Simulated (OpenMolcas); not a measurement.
# Ho²⁺ among point charges: CASSCF levels and susceptibility

How does a field of 4 point charges split the states of Ho²⁺, and what χT follows?

The numbers are computed with OpenMolcas 26.06 (state-averaged CASSCF, spin-orbit coupling by RASSI with atomic mean-field integrals), except any that are marked as measured or tabulated.

## (1) The system

- Species: Ho²⁺ (holmium, Z = 67, 65 electrons)
- Basis: ANO-RCC-VDZP [7s6p4d2f1g], 68 functions
- Scalar Hamiltonian: DKH2, point nucleus
- Inactive shells: 1s 2s 2p 3s 3p 3d 4s 4p 4d 5s 5p
- Active space: 11 electrons in 7 orbitals (4f)
- Some configurations of this space: 4f11
- Orbitals: optimised for the highest spin of each parity, averaged over all roots

The outer shells:

4f11
```
4f [↑↓][↑↓][↑↓][↑↓][↑ ][↑ ][↑ ]
```

The ion sits among 4 point charges of -1.5 e arranged as a tetrahedron (Td), 2.45 Å from the ion.

Each step is its own input file, run in one work folder so that later steps find the files of earlier ones. Labels, J, g values, rates, χT and fits are worked out afterwards by a script from the matrices that RASSI stores.

## (2) GATEWAY and SEWARD: basis and integrals

a.inp reads:

```
&GATEWAY
Coord
1

Ho 0.0 0.0 0.0
Basis=ANO-RCC-VDZP
Group=NoSym
NoMove
AngMom=0.0 0.0 0.0
AMFI
XField
4 Angstrom 0
1.414508 1.414508 1.414508 -1.500000
1.414508 -1.414508 -1.414508 -1.500000
-1.414508 1.414508 -1.414508 -1.500000
-1.414508 -1.414508 1.414508 -1.500000
&SEWARD
```

On the command line:

```bash
$ OMP_NUM_THREADS=1 MOLCAS_MEM=2252 MOLCAS_PROJECT=a pymolcas a.inp > a.log
```

Log:

```text
Basis set label: HO.ANO-RCC...7S6P4D2F1G.

      Electronic valence basis set:
      ------------------
      Associated Effective Charge  67.000000 au
      Associated Actual Charge     67.000000 au
      Nuclear Model: Point charge

      Shell  nPrim  nBasis  Cartesian Spherical Contaminant
         s      25       7        X
         p      22       6        X
         d      15       4                 X
         f      11       2                 X
         g       4       1                 X
                  Relativistic Douglas-Kroll-Hess integrals:
                    - DKH order of Hamiltonian: 2
                    - DKH order of Properties : 0
                  Atomic mean-field integrals
```

## (3) CASSCF: quartets, 35 roots

a.inp reads:

```
&RASSCF
FileOrb=start.orb
Symmetry=1
Spin=4
nActEl=11 0 0
Inactive=27
Ras2=7
CIRoot=35 35 1
SDav=35
CIMx=300
Iter=120 100
PrWF=0.3
OrbListing=Nothing
MaxOrb=0
>>> COPY $Project.JobIph JOB001
```

On the command line:

```bash
$ OMP_NUM_THREADS=1 MOLCAS_MEM=2252 MOLCAS_PROJECT=a pymolcas a.inp > a.log
```

start.orb holds the contracted functions of the basis, ordered by shell, or the orbitals of the step before.

Log, shortened:

```text
[...]
      Number of active orbitals                  7
[...]
      Spin quantum number                      1.5
[...]
      Active orbitals                            7
[...]
      Number of CSFs                            35
      Number of root(s) required                35
[...]
      Convergence after 13 iterations
[...]
      Natural orbitals and occupation numbers for root  1
      sym 1:   1.162583   2.000000   1.837417   1.837417   1.837417   1.162583   1.162583
      Natural orbitals and occupation numbers for root  2
      sym 1:   1.191205   1.857652   1.828407   1.301708   1.742158   1.391390   1.687479
      Natural orbitals and occupation numbers for root  3
      sym 1:   1.202106   1.298047   1.760645   1.870239   1.813509   1.361938   1.693516
::    RASSCF root number  1 Total energy: -12606.85056893
::    RASSCF root number  2 Total energy: -12606.85049313
::    RASSCF root number  3 Total energy: -12606.85049313
[...]
::    RASSCF root number 27 Total energy: -12606.72962124
::    RASSCF root number 28 Total energy: -12606.72962124
::    RASSCF root number 29 Total energy: -12606.72962124
::    RASSCF root number 30 Total energy: -12606.72927791
```

## (4) CASSCF: doublets, 112 roots

a.inp reads:

```
&RASSCF
FileOrb=start.orb
Symmetry=1
Spin=2
nActEl=11 0 0
Inactive=27
Ras2=7
CIRoot=112 112 1
SDav=112
CIMx=300
Iter=120 100
PrWF=0.3
OrbListing=Nothing
MaxOrb=0
CIOnly
>>> COPY $Project.JobIph JOB002
```

Log, shortened:

```text
[...]
      Number of active orbitals                  7
[...]
      Spin quantum number                      0.5
[...]
      Active orbitals                            7
[...]
      Number of CSFs                           112
      Number of root(s) required               112
[...]
      Natural orbitals and occupation numbers for root  1
      sym 1:   1.547514   1.574808   1.527359   1.593776   1.576760   1.587697   1.592085
      Natural orbitals and occupation numbers for root  2
      sym 1:   1.595009   1.578017   1.584068   1.594033   1.528286   1.573381   1.547206
      Natural orbitals and occupation numbers for root  3
      sym 1:   1.596956   1.578370   1.585484   1.529084   1.593295   1.548144   1.568667
::    RASSCF root number  1 Total energy: -12606.77528547
::    RASSCF root number  2 Total energy: -12606.77528547
::    RASSCF root number  3 Total energy: -12606.77528547
[...]
::    RASSCF root number 27 Total energy: -12606.73681831
::    RASSCF root number 28 Total energy: -12606.73673907
::    RASSCF root number 29 Total energy: -12606.73673907
::    RASSCF root number 30 Total energy: -12606.73673907
```

CIOnly: the orbitals of an earlier block are kept, and only the CI is solved.

## (5) State interaction with spin-orbit coupling

a.inp reads:

```
&RASSI
NrOfJobIphs=2 35 73
1 2 3 4 5 6 7 8 9 10 11 12 13 14 15 16 17 18 19 20 21 22 23 24 25 26 27
28 29 30 31 32 33 34 35
1 2 3 4 5 6 7 8 9 10 11 12 13 14 15 16 17 18 19 20 21 22 23 24 25 26 27
28 29 30 31 32 33 34 35 36 37 38 39 40 41 42 43 44 45 46 47 48 49 50 51
52 53 54 55 56 57 58 59 60 61 62 63 64 65 66 67 68 69 70 71 72 73
IphNames
JOB001
JOB002
EJob
SpinOrbit
DIPRint=1.0
SOCoupling=1000.0
Subsets=2
Property=9
'ANGMOM' 1 'ANGMOM' 2 'ANGMOM' 3 'MLTPL  1' 1 'MLTPL  1' 2 'MLTPL  1' 3
'AMFI' 1 'AMFI' 2 'AMFI' 3
SOProperty=3
'ANGMOM' 1 'ANGMOM' 2 'ANGMOM' 3
```

Log, shortened:

```text
SPIN-FREE ENERGIES:
  (Shifted by EMIN (a.u.) =     -12606.8505689339)
 SF State       Relative EMIN(au)   Rel lowest level(eV)    D:o, cm**(-1)      L_eff
     1             0.0000000000        0.0000000000              0.0000         6.0
     2             0.0000758013        0.0020626582             16.6365         6.0
     3             0.0000758013        0.0020626582             16.6365         6.0
     4             0.0000758013        0.0020626582             16.6365         6.0
     5             0.0001217212        0.0033122015             26.7147         6.0
     6             0.0001217212        0.0033122015             26.7147         6.0
     7             0.0004913743        0.0133709752            107.8442         6.0
     8             0.0004913743        0.0133709752            107.8442         6.0
     9             0.0004913743        0.0133709752            107.8442         6.0
    10             0.0004937273        0.0134350034            108.3606         6.0
[...]
Eigenvalues of complex Hamiltonian:
   -----------------------------------
  (Shifted by EMIN (a.u.) =     -12606.8505689339)
 SO State       Relative EMIN(au)   Rel lowest level(eV)    D:o, cm**(-1)     J-value
     1            -0.0306151133        0.0000000000              0.0000         6.0
     2            -0.0306151133        0.0000000000              0.0000         6.5
     3            -0.0306151133        0.0000000000              0.0000         5.6
     4            -0.0306151133        0.0000000000              0.0000         6.0
     5            -0.0305809499        0.0009296322              7.4980         6.0
     6            -0.0305809499        0.0009296322              7.4980         6.0
     7            -0.0302778410        0.0091776454             74.0227         5.7
     8            -0.0302778410        0.0091776456             74.0227         6.3
     9            -0.0302778410        0.0091776456             74.0227         6.3
    10            -0.0302778410        0.0091776454             74.0227         5.7
    11            -0.0302489154        0.0099647530             80.3712         6.0
[...]
```

These steps: 42 s of run time, 1 thread of Arm Neoverse V1, shared host.

Spin-free states, with their symmetry labels:

```csv
state,degeneracy,E (cm-1),free-ion L (%)
4A1,1,0,I (100)
4T1,3,17,I (100)
4E,2,27,I (100)
4T2,3,108,I (100)
4T1,3,108,I (100)
4A2,1,119,I (100)
2T2,3,16523,H (100)
2E,2,16526,H (100)
2T1,3,16533,H (100)
2T2,3,16542,H (100)
4T2,3,16831,F (100)
4A2,1,16878,S (100)
4T1,3,16902,F (100)
4A1,1,16962,F (100)
2T1,3,21982,G (100)
2E,2,22015,G (100)
2T2,3,22026,G (100)
2A2,1,22040,G (100)
2T2,3,24880,K (100)
2T1,3,24885,K (100)
2A1,1,24965,K (100)
2T1,3,24983,K (100)
2E,2,24993,K (100)
2T2,3,25015,K (100)
```

With spin-orbit coupling:

| E (cm-1) | Degeneracy | Label | 2S+1 | J | abs mJ (%) | g |
| --- | --- | --- | --- | --- | --- | --- |
| 0.0 | 4 | Γ8 | 4 | 7.50 | 15/2 (33) |  |
| 7.5 | 2 | Γ7 | 4 | 7.50 | 1/2 (52) | 5.99 5.99 5.99 |
| 74.0 | 4 | Γ8 | 4 | 7.50 | 13/2 (30) |  |
| 80.4 | 2 | Γ6 | 4 | 7.50 | 13/2 (40) | 6.78 6.78 6.78 |
| 93.7 | 4 | Γ8 | 4 | 7.50 | 11/2 (46) |  |
| 5536 | 2 | Γ6 | 4 | 6.50 | 3/2 (43) | 4.54 4.54 4.54 |
| 5537 | 4 | Γ8 | 4 | 6.50 | 1/2 (41) |  |
| 5584 | 2 | Γ6 | 4 | 6.50 | 11/2 (44) | 3.79 3.79 3.79 |
| 5590 | 4 | Γ8 | 4 | 6.50 | 7/2 (34) |  |
| 5601 | 2 | Γ7 | 4 | 6.50 | 9/2 (69) | 5.53 5.53 5.53 |
| 9100 | 4 | Γ8 | 4 | 5.50 | 1/2 (44) |  |
| 9103 | 2 | Γ6 | 4 | 5.50 | 3/2 (46) | 3.59 3.59 3.59 |
| 9136 | 4 | Γ8 | 4 | 5.50 | 9/2 (41) |  |
| 9142 | 2 | Γ7 | 4 | 5.50 | 7/2 (73) | 3.57 3.57 3.57 |
| 11590 | 4 | Γ8 | 4 | 4.50 | 3/2 (34) |  |
| 11598 | 2 | Γ7 | 4 | 4.50 | 1/2 (58) | 2.82 2.82 2.82 |
| 11648 | 4 | Γ8 | 4 | 4.50 | 7/2 (47) |  |
| 17471 | 2 | Γ7 | 4 | 4.50 | 1/2 (58) | 4.51 4.51 4.51 |
| 17485 | 4 | Γ8 | 4 | 4.50 | 3/2 (38) |  |
| 17513 | 4 | Γ8 | 4 | 4.50 | 7/2 (45) |  |
| 20549 | 2 | Γ7 | 2 | 5.50 | 7/2 (73) | 4.03 4.03 4.03 |
| 20555 | 4 | Γ8 | 2 | 5.50 | 9/2 (39) |  |
| 20571 | 2 | Γ6 | 2 | 5.50 | 3/2 (46) | 4.03 4.03 4.03 |
| 20582 | 4 | Γ8 | 2 | 5.49 | 1/2 (43) |  |

The table of states holds 24 of 46 computed; the rest, higher up, is left out. Principal g values are given for doublets only; a zero marks a field direction without first-order Zeeman splitting.

Powder χT (cm³ K/mol): 8.26 at 2 K, 9.41 at 5 K, 10.05 at 10 K, 10.48 at 20 K, 11.06 at 50 K, 11.32 at 100 K, 11.38 at 150 K, 11.41 at 200 K, 11.42 at 250 K, 11.43 at 300 K.

Stevens parameters of the J = 15/2 multiplet, 94 cm⁻¹ wide (cm⁻¹): B40 = -2.742e-03, B44 = -1.371e-02, B60 = -5.366e-06, B64 = 1.127e-04.

Orbitals of the lowest block (energies include the constant potential of the surroundings):

```csv
shell,space,energy (hartree),mean occupation,⟨r²⟩ (bohr²)
1s,inactive,-2050.3803,2.000,0.000555
2s,inactive,-347.1075,2.000,0.00908
2p,inactive,-308.0854,6.000,0.00737
3s,inactive,-78.8789,2.000,0.0600
3p,inactive,-66.6384,6.000,0.0602
3d,inactive,-50.6915,10.000,0.0506
4s,inactive,-15.8758,2.000,0.305
4p,inactive,-11.7376,6.000,0.344
4d,inactive,-5.9515,10.000,0.417
4f,RAS2,,11.000,0.854
5s,inactive,-1.4567,2.000,1.92
5p,inactive,-0.3914,6.000,2.66
```

## (6) Summary of results

| quantity | value |
| --- | --- |
| method | CASSCF |
| spin-free ground state | 4A1, 1-fold in its orbital part |
| first state of the same spin within the active space | 4T1 at 16.6 cm⁻¹ |
| lowest level | 4-fold Γ8 |
| next level | 7.5 cm⁻¹ |
| χT at 300 K | 11.43 cm³ K/mol |
| effective moment at 300 K | 9.56 μB |

What this shows: The spin-free ground state (4A1) comes to 100 % from free-ion I terms and keeps the highest spin of the shell. The doublets rest on orbitals optimised for another spin in at least one step, which raises them against the optimised states. Not all states of the active space went into the spin-orbit step. High states of lower spin are left out of the spin-orbit mixing, and CASSCF puts spin-flip levels too high. Point charges carry no covalency, so the field is a model and not that of real ligands.
